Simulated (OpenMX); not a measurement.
Runs of OpenMX 3.8.5 on CsI. It takes space group Fm-3m (No. 225, cubic). Conventional cell: a = 7.810 Å, b = 7.810 Å, c = 7.810 Å, α = 90.00°, β = 90.00°, γ = 90.00°. Cs (site symmetry m-3m) has 6 I at 3.91 Å as nearest neighbours. I (site symmetry m-3m) is surrounded by 6 Cs at 3.91 Å. The cell comes from a database or a generator and needn't be the stable form of this composition.

```csv
task,level,potentials or basis,spin,cell,k mesh,SCF threshold,k mesh for the DOS,spin constraint,constraint strength,other keys,gap on the mesh (eV),pressure (GPa),moment (μB)
density of states,LDA,"OpenMX 2013 LDA set, Cs12.0-s3p2d2, I7.0-s3p2d2f1, grid cutoff 300 Ry",off,as given,7 × 7 × 7,1e-08 Ha,9 × 9 × 9,-,-,1DFFT.EnergyCutoff = 1600; 1DFFT.NumGridK = 1200,3.70,-1.2,-
single point,LDA,"OpenMX 2013 LDA set, Cs12.0-s2p2d1, I7.0-s3p2d2, grid cutoff 300 Ry","non-collinear, ferromagnetic start, SOC",volume scaled by 0.92,5 × 5 × 5,1e-07 Ha,-,directions,0.2 eV,-,(b),-,0.00
density of states,PBE,"OpenMX 2013 PBE set, Cs12.0-s3p2d2f1, I7.0-s3p3d2f1, grid cutoff 300 Ry",off,cell strained at random at fixed volume,7 × 7 × 7,1e-08 Ha,9 × 9 × 9,-,-,-,4.08,0.2,-
density of states,LDA-PW92,"OpenMX 2013 LDA set, Cs12.0-s3p2d2, I7.0-s3p2d2f1, grid cutoff 300 Ry","non-collinear, ferromagnetic start, SOC",volume scaled by 0.88,5 × 5 × 5,1e-07 Ha,6 × 6 × 6,-,-,-,(a),-,0.00
atomic charges,LDA-PW92,"OpenMX 2013 LDA set, Cs12.0-s3p2d2f1, I7.0-s3p3d2f1, grid cutoff 300 Ry","non-collinear, random start",as given,5 × 5 × 5,1e-07 Ha,-,directions,0.5 eV,-,3.74,-,0.00
```

Alike in all rows: smearing fermi-dirac 0.05 eV.

Q: Estimate the missing entries.

A: (a) 3.61; (b) 3.52.

Caveats: the basis of atomic orbitals isn't converged, which shifts pressures, moduli and gaps; an odd mesh through Γ misses points on the zone boundary, where band edges often lie (some runs); spin-orbit coupling is left out, which moves the levels of the heavy elements (some runs); total energies with and without spin-orbit coupling shouldn't be compared in this program (some runs).

A k mesh can miss the band edges, and rows without SOC leave out spin-orbit coupling on Cs, I.

Run times: 5 timed runs behind this (inputs of 2 atoms) needed 99 s to 9.3 min of wall time each (median 2.7 min), on one thread of Arm Neoverse V1 or Arm Neoverse V2. Of these: LDA single point with spin-orbit coupling, 2.7 min. Launch command of the longest: `openmx CsI.dat -nt 1 > CsI.std`. The hosts were shared with other jobs.
